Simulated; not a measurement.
# Mn2Co3Ge: one candidate of a structure search, part 2 of 2

Aim: relax a trial structure of Mn2Co3Ge and see where it ends.

DFT PBE, scalar-relativistic, plane waves, PAW. Earlier steps stand in the parts before.

## 3. Full relaxation

Input file input.yaml:

```yaml
crystal:
  lattice:
    - [4.79742195, 0.0, 0.0]
    - [-2.39871098, 4.15468928, 0.0]
    - [0.0, 0.0, 7.61269188]
  atoms:
    - { symbol: Mn, position: [0.66666667, 0.33333333, 0.56509], spin: 3.85 }
    - { symbol: Mn, position: [0.66666667, 0.33333333, 0.93491], spin: 3.85 }
    - { symbol: Mn, position: [0.33333333, 0.66666667, 0.43491], spin: 3.85 }
    - { symbol: Mn, position: [0.33333333, 0.66666667, 0.06509], spin: 3.85 }
    - { symbol: Co, position: [0.65307999, 0.82653999, 0.75], spin: 1.61 }
    - { symbol: Co, position: [0.34692001, 0.17346001, 0.25], spin: 1.61 }
    - { symbol: Co, position: [0.82653999, 0.17346001, 0.25], spin: 1.61 }
    - { symbol: Co, position: [0.17346001, 0.82653999, 0.75], spin: 1.61 }
    - { symbol: Co, position: [0.82653999, 0.65307999, 0.25], spin: 1.61 }
    - { symbol: Co, position: [0.17346001, 0.34692001, 0.75], spin: 1.61 }
    - { symbol: Ge, position: [0.0, 0.0, 0.5] }
    - { symbol: Ge, position: [0.0, 0.0, 0.0] }
basis:
  ecutwfc: 420
kpoints:
  mp_grid: { grid: [12, 12, 6] }
hamiltonian:
  xc: pbe
scf:
  occupations: { method: gaussian, width: 0.1 }
output:
  forces: true
  stress: true
  eigenvalues: true
  populations: true
magnetization:
  spin_polarized: true
relax:
  adjacent_minimum: "off"
  f_tol: 0.01
  max_steps: 80
  cell: { stress_tol: 0.05 }
```

Command:

```sh
$ dft run input.yaml --threads 4 --pin off --max-ram 8192MiB --backend cpu --events-out ev --progress --plain --runs-dir out
```

What it wrote:

```text
Warning: RAYON_NUM_THREADS=4 ignored (pool sized by the plan → 4); use --threads N
Engine: dft, x86_64-unknown-linux-gnu
Pseudopotentials: kind: paw
Pseudopotential: Mn, paw, valence charge 15, recommended cutoff 420 eV (normal), Mn.paw
Pseudopotential: Co, paw, valence charge 17, recommended cutoff 420 eV (normal), Co.paw
Pseudopotential: Ge, paw, valence charge 14, recommended cutoff 420 eV (normal), Ge.paw
Functional definition: PBE
  parameter kappa = 0.804
  parameter beta = 0.06672455060314922
  exchange = pbe_x(kappa = kappa, mu = beta*pi^2/3)
  correlation = pbe_c(beta = beta)
Crystal: 12 atoms, lattice volume = 151.735 Å³
Basis set: ecut = 420 eV, 2929 PW (Γ), exchange–correlation on 72×72×108 points (8 copies of the dense FFT grid, shifted against one another)
Bands: 130, of which v1, the nominal top of the filled ones, is band 95 counted from 1 (94 counted from 0)
Symmetry: 24 space group operations
Space group: P63/mmc (ITA 194), of the structure as read, at distance tolerance 5.3e-5 Å
Magnetic group: BNS 194.263 (UNI 1493), of the structure as read, at distance tolerance 5.3e-5 Å
k-points: 76 of 864
Non-local potential: Mn, projectors of the file, l = 0: 3, l = 1: 2, l = 2: 3, l = 3: 1
Non-local potential: Co, projectors of the file, l = 0: 3, l = 1: 2, l = 2: 3, l = 3: 1
Non-local potential: Ge, projectors of the file, l = 0: 2, l = 1: 2, l = 2: 3, l = 3: 1
PAW form: soft (Blöchl's): semilocal exchange-correlation on the pseudo side does not see the compensation charge
PAW one-centre angular grid: Mn, 590 points (default); XC on 64 Gauss nodes
PAW one-centre angular grid: Co, 590 points (default); XC on 64 Gauss nodes
PAW one-centre angular grid: Ge, 590 points (default); XC on 64 Gauss nodes
Initial density: superposition of atomic densities (chi_scale 0.1, normalization cell)
Starting moments: Σ|m| = 25.06 μB on 10 of 12 sites
Initial wavefunctions: pseudopotential atomic-orbital guess
Functional: x = pbe(κ = 0.804, μ = 0.2195149727645171), c = pbe(β = 0.06672455060314922)
SCF iter   1: F=—  HF=-54937.666119 eV  |F-HF|=—  |Δ(HF+E_count)|=         —  Δρ=6.00e-2 (↑2.52e-2 ↓6.00e-2)  dr2=6.23e0  dr2_m=7.92e-1  M=23.443 μB ∫|m|=24.180 μB  β_m=0.30  ethr=3.10e-3  ⟨swp⟩=4.9  Hψ=59761  notcnv=0  defer=884
Mixer restart at iter 1: flushing history
preconditioner: auto → Kerker (q_TF=auto, 2.832 Å⁻¹)  [metal: Δε(μ)=0.002 eV  Ē_g=11.610 eV  σ=0.100 eV  W_gap=0.01  n_scr=54 (ndim 8)  ℏωp=31.6 eV  f_vac=0.000  D(μ)=13.39/eV (n_scr^D=146)]
spin=Collinear: Kerker preconditioning applied to the charge; magnetization (m = ρ↑ − ρ↓) channel mixes plain (no charge-response kernel on spin).
SCF iter   2: F=—  HF=-54936.504285 eV  |F-HF|=—  |Δ(HF+E_count)|=    1.16e0  Δρ=2.43e-2 (↑2.08e-2 ↓2.43e-2)  dr2=1.97e0  dr2_m=4.41e-1  M=23.462 μB ∫|m|=24.348 μB  β_m=0.37  ethr=3.10e-3  ⟨swp⟩=2.5  Hψ=29032  notcnv=0  defer=2637
SCF iter   3: F=—  HF=-54939.124550 eV  |F-HF|=—  |Δ(HF+E_count)|=    2.62e0  Δρ=1.93e-2 (↑1.93e-2 ↓1.36e-2)  dr2=1.62e0  dr2_m=1.75e-1  M=23.337 μB ∫|m|=24.377 μB  β_m=0.68  ethr=1.04e-3  ⟨swp⟩=2.0  Hψ=22081  notcnv=0  defer=2637
SCF iter   4: F=—  HF=-54942.485166 eV  |F-HF|=—  |Δ(HF+E_count)|=    3.36e0  Δρ=1.79e-2 (↑1.22e-2 ↓1.79e-2)  dr2=1.63e0  dr2_m=1.74e-2  M=22.750 μB ∫|m|=24.133 μB  β_m=0.72  ethr=8.51e-4  ⟨swp⟩=2.5  Hψ=29622  notcnv=0  defer=2696
SCF iter   5: F=—  HF=-54942.507976 eV  |F-HF|=—  |Δ(HF+E_count)|=   2.28e-2  Δρ=7.31e-3 (↑7.31e-3 ↓5.21e-3)  dr2=2.08e-1  dr2_m=1.01e-2  M=22.543 μB ∫|m|=24.019 μB  β_m=0.71  ethr=8.51e-4  ⟨swp⟩=2.0  Hψ=25799  notcnv=0  defer=2697
SCF iter   6: F=—  HF=-54942.489249 eV  |F-HF|=—  |Δ(HF+E_count)|=         —  Δρ=6.16e-3 (↑6.16e-3 ↓5.37e-3)  dr2=8.41e-2  dr2_m=9.15e-3  M=22.251 μB ∫|m|=23.764 μB  β_m=0.71  ethr=1.10e-4  ⟨swp⟩=2.0  Hψ=34638  notcnv=0  defer=2748
Mixer restart at iter 6: flushing history
SCF iter   7: F=—  HF=-54942.507735 eV  |F-HF|=—  |Δ(HF+E_count)|=   1.85e-2  Δρ=2.45e-3 (↑2.45e-3 ↓1.53e-3)  dr2=8.24e-3  dr2_m=1.26e-3  M=22.287 μB ∫|m|=23.803 μB  β_m=0.66  ethr=4.43e-5  ⟨swp⟩=2.0  Hψ=37112  notcnv=0  defer=2748
SCF iter   8: F=—  HF=-54942.499160 eV  |F-HF|=—  |Δ(HF+E_count)|=   8.58e-3  Δρ=3.15e-3 (↑1.61e-3 ↓3.15e-3)  dr2=2.29e-2  dr2_m=1.40e-3  M=22.301 μB ∫|m|=23.814 μB  β_m=0.66  ethr=4.34e-6  ⟨swp⟩=2.0  Hψ=37129  notcnv=0  defer=2741
SCF iter   9: F=—  HF=-54942.497578 eV  |F-HF|=—  |Δ(HF+E_count)|=   1.58e-3  Δρ=9.01e-4 (↑9.01e-4 ↓3.57e-4)  dr2=7.20e-4  dr2_m=1.56e-4  M=22.303 μB ∫|m|=23.818 μB  β_m=0.73  ethr=4.34e-6  ⟨swp⟩=2.0  Hψ=34581  notcnv=0  defer=2741
SCF iter  10: F=—  HF=-54942.498046 eV  |F-HF|=—  |Δ(HF+E_count)|=   4.69e-4  Δρ=4.58e-4 (↑4.01e-4 ↓4.58e-4)  dr2=3.54e-4  dr2_m=7.34e-5  M=22.306 μB ∫|m|=23.821 μB  β_m=0.68  ethr=3.79e-7  ⟨swp⟩=2.0  Hψ=34917  notcnv=0  defer=2740
SCF iter  11: F=—  HF=-54942.498076 eV  |F-HF|=—  |Δ(HF+E_count)|=   2.99e-5  Δρ=2.53e-4 (↑1.22e-4 ↓2.53e-4)  dr2=9.33e-5  dr2_m=2.12e-5  M=22.297 μB ∫|m|=23.811 μB  β_m=0.84  ethr=1.86e-7  ⟨swp⟩=2.1  Hψ=26722  notcnv=0  defer=2740
SCF iter  12: F=—  HF=-54942.498107 eV  |F-HF|=—  |Δ(HF+E_count)|=   3.12e-5  Δρ=1.81e-5 (↑1.81e-5 ↓1.77e-5)  dr2=1.96e-6  dr2_m=1.20e-7  M=22.295 μB ∫|m|=23.809 μB  β_m=0.92  ethr=4.91e-8  ⟨swp⟩=2.2  Hψ=27706  notcnv=0  defer=2740
SCF iter  13: F=—  HF=-54942.498107 eV  |F-HF|=—  |Δ(HF+E_count)|=   2.76e-7  Δρ=1.46e-5 (↑1.18e-5 ↓1.46e-5)  dr2=4.14e-7  dr2_m=1.63e-7  M=22.296 μB ∫|m|=23.810 μB  β_m=0.96  ethr=1.03e-9  ⟨swp⟩=2.0  Hψ=32555  notcnv=0  defer=2740
SCF iter  14: F=—  HF=-54942.498108 eV  |F-HF|=—  |Δ(HF+E_count)|=   1.36e-7  Δρ=6.08e-6 (↑5.81e-6 ↓6.08e-6)  dr2=4.54e-8  dr2_m=2.89e-8  M=22.296 μB ∫|m|=23.810 μB  β_m=0.81  ethr=2.18e-10  ⟨swp⟩=2.0  Hψ=28066  notcnv=0  defer=2740
SCF iter  15: F=—  HF=-54942.498108 eV  |F-HF|=—  |Δ(HF+E_count)|=   8.92e-8  Δρ=3.09e-6 (↑3.09e-6 ↓1.93e-6)  dr2=1.23e-8  dr2_m=4.77e-9  M=22.296 μB ∫|m|=23.810 μB  β_m=0.89  ethr=2.39e-11  ⟨swp⟩=2.0  Hψ=28012  notcnv=0  defer=2740
SCF iter  16: F=-54942.498108 eV  HF=-54942.498108 eV  |F-HF|=7.28e-10  |Δ(HF+E_count)|=   2.47e-9  Δρ=7.84e-7 (↑6.41e-7 ↓7.84e-7)  dr2=1.32e-9  dr2_m=1.13e-10  M=22.296 μB ∫|m|=23.810 μB  ethr=6.46e-12  ⟨swp⟩=7.0  Hψ=85418  notcnv=0
SCF 1 converged in 16 iterations: F = -54942.498108 eV  dr2 = 1.32e-9
relax step   1: F+E_penalty+E_count = -54942.49810751 eV  Δ(F+E_penalty+E_count) = +0.000e0 eV  max|allowed force component| = 1.721e-2 eV/Å  Δτ_max = 0.0000 Å  P = -0.332 GPa  Ω = 151.735 Å³  (16 SCF iters, dr2 threshold 1.00e-7 eV, accepted)
[... 15 lines left out ...]
relax step   2: F+E_penalty+E_count = -54942.49916036 eV  Δ(F+E_penalty+E_count) = -1.053e-3 eV  max|allowed force component| = 1.309e-2 eV/Å  Δτ_max = 0.0010 Å  P = -0.110 GPa  Ω = 151.511 Å³  energy of the carried Pulay correction = +1.624e-4 eV  (7 SCF iters, dr2 threshold 6.59e-7 eV, accepted)
[... 13 lines left out ...]
relax step   3: F+E_penalty+E_count = -54942.49966223 eV  Δ(F+E_penalty+E_count) = -5.019e-4 eV  max|allowed force component| = 6.382e-3 eV/Å  Δτ_max = 0.0025 Å  P = +0.043 GPa  Ω = 151.366 Å³  energy of the carried Pulay correction = +2.674e-4 eV  (7 SCF iters, dr2 threshold 1.19e-7 eV, accepted)
[... 13 lines left out ...]
relax step   4: F+E_penalty+E_count = -54942.49966290 eV  Δ(F+E_penalty+E_count) = -6.752e-7 eV  max|allowed force component| = 2.923e-3 eV/Å  Δτ_max = 0.0002 Å  P = +0.024 GPa  Ω = 151.392 Å³  energy of the carried Pulay correction = +2.485e-4 eV  (8 SCF iters, dr2 threshold 2.26e-8 eV, accepted)
[... 17 lines left out ...]
relax step   5: F+E_penalty+E_count = -54942.49941225 eV  Δ(F+E_penalty+E_count) = +2.507e-4 eV  max|allowed force component| = 2.878e-3 eV/Å  Δτ_max = 0.0000 Å  P = +0.023 GPa  Ω = 151.392 Å³  stress off target by 4.12e-2 GPa  SCF on the basis re-selected at this cell (its energy is not comparable with the rows above)  (11 SCF iters)
basis re-selected at this cell: Δ(F+E_penalty+E_count) = +2.507e-4 eV, ΔP = -0.001 GPa vs the last step (what re-selecting the basis moved, of the pressure what is left beyond the Pulay correction that the steps carried, after the strain that the cell walked since its last selection, with what the two solves' SCF thresholds leave and, on support functions, any second-order correction that the steps lacked; it is no measure of the basis error at this ecutwfc). The dense FFT grid was sized anew with the basis: this SCF ran on 32×32×54 points, the steps before it on 36×36×54, so part of this shift can come from that change (see relax.cell in the input reference). This SCF's stress stands 4.12e-2 GPa from its target on what of the cell is left free (relax.cell.stress_tol is 5.00e-2 GPa) and its largest allowed force component is 2.88e-3 eV/Å (relax.f_tol is 1.00e-2 eV/Å): within both
SCF converged after 11 iterations
Magnetization: 22.3041 μB (106.1521 up, 83.8479 down)
Absolute magnetization: 23.8241 μB (∫|ρ↑−ρ↓|, with the PAW one-centre terms)
Spin contamination: 0.4747 ħ² per cell (⟨S²⟩ above its minimum at these occupations)
Per-site moments (μB) at R_I (Å): [(3.482222500582706, 1.1340024235238737), (3.482222500582707, 1.1340024235238744), (3.4822225005827088, 1.1340024235238746), (3.4822225005827097, 1.1340024235238741), (1.4606120955459474, 0.9481376336275081), (1.4606120955459474, 0.9481376336275082), (1.4606120955459463, 0.9481376336275081), (1.4606120955459465, 0.9481376336275081), (1.4606120955459478, 0.9481376336275081), (1.460612095545948, 0.9481376336275085), (-0.07911064518669571, 0.9849711324574283), (-0.07911064518669583, 0.9849711324574283)]
Free energy (F): -54942.499412 eV
Harris-Foulkes:  -54942.499412 eV  (|F-HF|=2.91e-11)
Internal energy: -54942.415009 eV  (E = F + TS)
E sigma→0 (E₀):  -54942.457210 eV
Entropy (-TS):   -0.084404 eV (-7.034 meV/atom)
Fermi energy:    16.660276 eV
--- Per-component energies (eV) ---
  E_band       = -2593.225006
  E_kinetic    = 4160.847656
  E_local      = -29697.328373  (includes V_loc(G=0)·N_el)
  E_nonlocal   = 4557.513511
  E_hartree    = 12555.642668
  E_xc         = -1557.717311
  E_vxc        = -1939.641689  (∫ρ·V_xc dr)
  E_paw        = -18352.021081  (= ΣΔE_a)
  E_vpaw       = -4785.902167  (= ΣTr[D̂ρ^β])
  E_aug_tail   = 0.000914  (compensation charges beyond the density's cutoff)
  E_ewald      = -26609.352992
  E_smearing   = -0.084404  (= −TS)
  E_closure    = -0.000000  (closes the sum)
  Σ components = -54942.499412   (vs F -54942.499412, Δ=0.00e0)
--- Forces (eV/Å), atoms counted from 1 ---
  atom   1  Mn     0.00000000     0.00000000     0.00024455
  atom   2  Mn     0.00000000     0.00000000    -0.00024455
  atom   3  Mn     0.00000000    -0.00000000    -0.00024455
  atom   4  Mn    -0.00000000    -0.00000000     0.00024455
  atom   5  Co    -0.00249250    -0.00143904     0.00000000
  atom   6  Co     0.00249250     0.00143904    -0.00000000
  atom   7  Co    -0.00249250     0.00143904    -0.00000000
  atom   8  Co     0.00249250    -0.00143904     0.00000000
  atom   9  Co     0.00000000    -0.00287809     0.00000000
  atom  10  Co    -0.00000000     0.00287809    -0.00000000
  atom  11  Ge    -0.00000000     0.00000000     0.00000000
  atom  12  Ge    -0.00000000     0.00000000    -0.00000000
  max |Σ_I F_I| component: 2.50e-17 eV/Å
--- Stress (GPa, compression-positive) ---
        0.014317      -0.000000      -0.000000
       -0.000000       0.014317      -0.000000
       -0.000000      -0.000000       0.041236
  P = ⅓ Tr σ = 0.0233 GPa (0.233 kbar)
--- Band table (eV; the first three rows and the last of 152) ---
  k-point 0 ↑: bands = ["-79.3041", "-79.3041", "-79.2538", "-79.2538", "-79.2538", "-79.2538", "-64.1038", "-64.0989", "-64.0956", "-64.0906", "-42.8897", "-42.8894", "-42.6383", "-42.6383", "-42.6382", "-42.6382", "-42.5131", "-42.5125", "-42.4701", "-42.4701", "-42.4701", "-42.4701", "-42.4473", "-42.4473", "-42.4472", "-42.4472", "-42.3809", "-42.3809", "-32.8643", "-32.8630", "-32.8630", "-32.8611", "-32.8584", "-32.8584", "-32.8243", "-32.8243", "-32.8195", "-32.8195", "-32.8116", "-32.8076", "-7.8112", "-7.8112", "-7.8082", "-7.8082", "-7.7885", "-7.7885", "-7.7871", "-7.7871", "-7.7834", "-7.7721", "5.3801", "6.7356", "9.3052", "11.5048", "11.5048", "11.7859", "11.8240", "11.8475", "11.9055", "12.1771", "12.4756", "12.4756", "12.5714", "12.5714", "13.1858", "13.2833", "13.2833", "13.3252", "13.3252", "13.4760", "13.4760", "13.7651", "13.7651", "13.8532", "13.9109", "13.9109", "14.2047", "14.2047", "14.2943", "14.4756", "14.4756", "14.5933", "14.9389", "14.9389", "14.9598", "14.9598", "15.1465", "15.1465", "15.1494", "15.1618", "15.1618", "15.1901", "15.2019", "15.3104", "15.4962", "15.4962", "15.6519", "15.6519", "15.7751", "15.7751", "15.9280", "15.9280", "16.4717", "16.4724", "16.8338", "17.5239", "17.5239", "17.8755", "18.2169", "18.2169", "18.6636", "18.6636", "19.2076", "20.6132", "21.3857", "21.3857", "21.7884", "22.3260", "22.3260", "22.8311", "22.8311", "22.9331", "23.3199", "26.1268", "26.1980", "26.5365", "26.5365", "27.9351", "27.9351", "28.7641"]
[... 3 lines left out ...]
--- Relaxed structure (4 steps of the walk, 4 accepted, 1 SCFs on fresh bases) ---
  F+E_penalty+E_count = -54942.49941225 eV   max|allowed force component| = 2.878e-3 eV/Å   (the final SCF, on the basis selected at the relaxed cell)
  cell:  # Å, volume = 151.3919 Å³
    - [4.7868409096551, 2.880384352398074e-9, 0.0]
    - [-2.3934204573220366, 4.145525830195737, 0.0]
    - [0.0, 0.0, 7.6291123869780195]
  atoms:
    - { symbol: Mn, position: [0.6666666666666665, 0.33333333333333326, 0.5655789183804092] }
    - { symbol: Mn, position: [0.6666666666666665, 0.33333333333333326, 0.9344210816195906] }
    - { symbol: Mn, position: [0.33333333333333326, 0.6666666666666665, 0.4344210816195906] }
    - { symbol: Mn, position: [0.33333333333333326, 0.6666666666666665, 0.06557891838040932] }
    - { symbol: Co, position: [0.6534491841058822, 0.8267245920529411, 0.75] }
    - { symbol: Co, position: [0.3465508158941178, 0.17327540794705895, 0.24999999999999997] }
    - { symbol: Co, position: [0.826724592052941, 0.17327540794705892, 0.24999999999999997] }
    - { symbol: Co, position: [0.17327540794705892, 0.826724592052941, 0.75] }
    - { symbol: Co, position: [0.8267245920529411, 0.653449184105882, 0.24999999999999997] }
    - { symbol: Co, position: [0.1732754079470589, 0.34655081589411785, 0.75] }
    - { symbol: Ge, position: [5.8362176354862735e-24, -8.698622204253933e-21, 0.49999999999999994] }
    - { symbol: Ge, position: [5.8362176354817596e-24, -8.698622204253934e-21, 5.934180869570325e-22] }
--- Löwdin populations: 12 sites ---
  site symbol       q [e]    m [muB]
     0     Mn     14.5074     3.6534
     1     Mn     14.5074     3.6534
     2     Mn     14.5074     3.6534
     3     Mn     14.5074     3.6534
     4     Co     16.7243     1.4215
     5     Co     16.7243     1.4215
     6     Co     16.7243     1.4215
     7     Co     16.7243     1.4215
     8     Co     16.7243     1.4215
     9     Co     16.7243     1.4215
    10     Ge     14.7665    -0.1979
    11     Ge     14.7665    -0.1979
  spilling = 0.011008 (of n_electrons = 190.000000)
```

Run time: 3 min. Hardware: 4 threads of Intel Xeon 6975P-C (Granite Rapids), shared host; peak memory 2.4 GiB.

Relaxation path:

| step | E - E(step 1) (eV/cell) | largest force component (eV/Å) | pressure (GPa) | volume (Å³) |
| --- | --- | --- | --- | --- |
| 1 | 0.0000 | 0.0172 | -0.33 | 151.73 |
| 2 | -0.0011 | 0.0131 | -0.11 | 151.51 |
| 3 | -0.0016 | 0.0064 | 0.04 | 151.37 |
| 4 | -0.0016 | 0.0029 | 0.02 | 151.39 |
| 5 | -0.0013 | 0.0029 | 0.02 | 151.39 |

Step 1 is the start. Step 5 repeats the geometry before it on a plane-wave basis chosen anew for that cell, so its energy need not be comparable with the rows above.

|  | before | after | change |
| --- | --- | --- | --- |
| a (Å) | 4.797 | 4.787 | -0.2 % |
| b (Å) | 4.797 | 4.787 | -0.2 % |
| c (Å) | 7.613 | 7.629 | +0.2 % |
| volume (Å³/atom) | 12.64 | 12.62 | -0.2 % |
| shortest distance (Å) | 2.301 | 2.299 | -0.1 % |
| space group (0.01 Å) | P6_3/mmc | P6_3/mmc | same |

Forces and stress were held to the start's 24 operations: a distortion of lower symmetry was not tested.

Per atom:

| atom | moment in the atom's sphere (μB) | Löwdin electrons |
| --- | --- | --- |
| Mn1 | 3.48 | 14.51 |
| Mn2 | 3.48 | 14.51 |
| Mn3 | 3.48 | 14.51 |
| Mn4 | 3.48 | 14.51 |
| Co5 | 1.46 | 16.72 |
| Co6 | 1.46 | 16.72 |
| Co7 | 1.46 | 16.72 |
| Co8 | 1.46 | 16.72 |
| Co9 | 1.46 | 16.72 |
| Co10 | 1.46 | 16.72 |
| Ge11 | -0.08 | 14.77 |
| Ge12 | -0.08 | 14.77 |

The Löwdin counts miss 2.09 of the 190 electrons, which the atomic orbitals do not span, so they are no charges.

## 4. A further run, with the input changed

Input file input.yaml:

```yaml
crystal:
  lattice:
    - [4.7868409097, 2.9e-09, 0.0]
    - [-2.3934204573, 4.1455258302, 0.0]
    - [0.0, 0.0, 7.629112387]
  atoms:
    - { symbol: Mn, position: [0.6666666667, 0.3333333333, 0.5655789184], spin: 3.85 }
    - { symbol: Mn, position: [0.6666666667, 0.3333333333, 0.9344210816], spin: 3.85 }
    - { symbol: Mn, position: [0.3333333333, 0.6666666667, 0.4344210816], spin: 3.85 }
    - { symbol: Mn, position: [0.3333333333, 0.6666666667, 0.0655789184], spin: 3.85 }
    - { symbol: Co, position: [0.6534491841, 0.8267245921, 0.75], spin: 1.61 }
    - { symbol: Co, position: [0.3465508159, 0.1732754079, 0.25], spin: 1.61 }
    - { symbol: Co, position: [0.8267245921, 0.1732754079, 0.25], spin: 1.61 }
    - { symbol: Co, position: [0.1732754079, 0.8267245921, 0.75], spin: 1.61 }
    - { symbol: Co, position: [0.8267245921, 0.6534491841, 0.25], spin: 1.61 }
    - { symbol: Co, position: [0.1732754079, 0.3465508159, 0.75], spin: 1.61 }
    - { symbol: Ge, position: [0.0, 0.0, 0.5] }
    - { symbol: Ge, position: [0.0, 0.0, 0.0] }
basis:
  ecutwfc: 420
kpoints:
  mp_grid: { grid: [12, 12, 6] }
hamiltonian:
  xc: pbe
  dispersion: d3bjatm
scf:
  occupations: { method: gaussian, width: 0.1 }
output:
  forces: true
  eigenvalues: true
  stress: true
magnetization:
  spin_polarized: true
total_charge: 1
```

Command:

```sh
$ dft run input.yaml --threads 4 --pin off --max-ram 8192MiB --backend cpu --events-out ev --progress --plain --runs-dir out
```

What it wrote (excerpt; [...] marks lines left out):

```text
Warning: RAYON_NUM_THREADS=4 ignored (pool sized by the plan → 4); use --threads N
[...]
Pseudopotentials: kind: paw
Pseudopotential: Mn, paw, valence charge 15, recommended cutoff 420 eV (normal), Mn.paw
Pseudopotential: Co, paw, valence charge 17, recommended cutoff 420 eV (normal), Co.paw
Pseudopotential: Ge, paw, valence charge 14, recommended cutoff 420 eV (normal), Ge.paw
Functional definition: PBE
[...]
Crystal: 12 atoms, lattice volume = 151.392 Å³
Basis set: ecut = 420 eV, 2923 PW (Γ), exchange–correlation on 64×64×108 points (8 copies of the dense FFT grid, shifted against one another)
Bands: 129, of which v1, the nominal top of the filled ones, is band 95 counted from 1 (94 counted from 0)
Symmetry: 24 space group operations
Space group: P63/mmc (ITA 194), of the structure as read, at distance tolerance 5.3e-5 Å
[...]
Spin contamination: 0.4979 ħ² per cell (⟨S²⟩ above its minimum at these occupations)
[...]
Free energy (F): -54963.150230 eV
[...]
E sigma→0 (E₀):  -54963.118716 eV
Entropy (-TS):   -0.063029 eV (-5.252 meV/atom)
Fermi energy:    16.553572 eV
[...]
--- Forces (eV/Å), atoms counted from 1 ---
  atom   1  Mn     0.00000000     0.00000000     0.01499717
  atom   2  Mn     0.00000000    -0.00000000    -0.01499717
  atom   3  Mn    -0.00000000    -0.00000000    -0.01499717
  atom   4  Mn    -0.00000000    -0.00000000     0.01499717
  atom   5  Co    -0.07206476    -0.04160661     0.00000000
  atom   6  Co     0.07206476     0.04160661     0.00000000
  atom   7  Co    -0.07206476     0.04160661     0.00000000
  atom   8  Co     0.07206476    -0.04160661     0.00000000
[...]
--- Stress (GPa, compression-positive) ---
        1.699101      -0.000000       0.000000
       -0.000000       1.699101       0.000000
        0.000000       0.000000       3.485690
  P = ⅓ Tr σ = 2.2946 GPa (22.946 kbar)
--- Band table (eV; the first three rows and the last of 152) ---
[...]
```

It took 52 s on 4 threads of Intel Xeon 6975P-C (Granite Rapids), shared host; peak memory 2.3 GiB.

## 5. A look at that input

The program finished normally. That alone doesn't make the input a sound one.

The suspect setting: total_charge is 1. With this charge the calculation describes a differently charged system.

The way back: delete total_charge (the default then holds).

| run | ending | energy change | pressure (GPa) | gap (eV) | abs. moment (μB) | force (eV/Å) | cycles | time |
| --- | --- | --- | --- | --- | --- | --- | --- | --- |
| step 3 | converged | - | 0.0 | 0.00 | 23.82 | 0.00 | - | 3 min |
| altered | converged | not comparable | 2.3 | 0.00 | 24.61 | 0.08 | 17 | 52 s |

A change of charge puts the total energy on another scale; the pressure goes from 0.0 to 2.3 GPa, the absolute moment goes from 23.82 to 24.61 μB and the largest force goes from 0.00 to 0.08 eV/Å. The dispersion term changed too.

## 6. Results

What follows sums up all 2 parts.

| quantity | value |
| --- | --- |
| symmetry at the end (tolerance 0.05 Å) | space group P6_3/mmc (No. 194) |
| conventional cell | a = 4.787 Å, b = 4.787 Å, c = 7.629 Å, α = 90.00°, β = 90.00°, γ = 120.00° |
| volume | 12.62 Å³/atom |
| energy over the elements | -0.01 eV/atom |
| gap on the mesh | none (metal) |
| total moment | 22.30 μB/cell |

The space group P6_3/mmc (No. 194) is kept, at nearly the size of the first guess. The formation energy of this structure is too near zero to say whether it is bound against the elements. No finished test with a distortion of lower symmetry is shown, so the end may be a saddle point. Other magnetic orders were not searched.
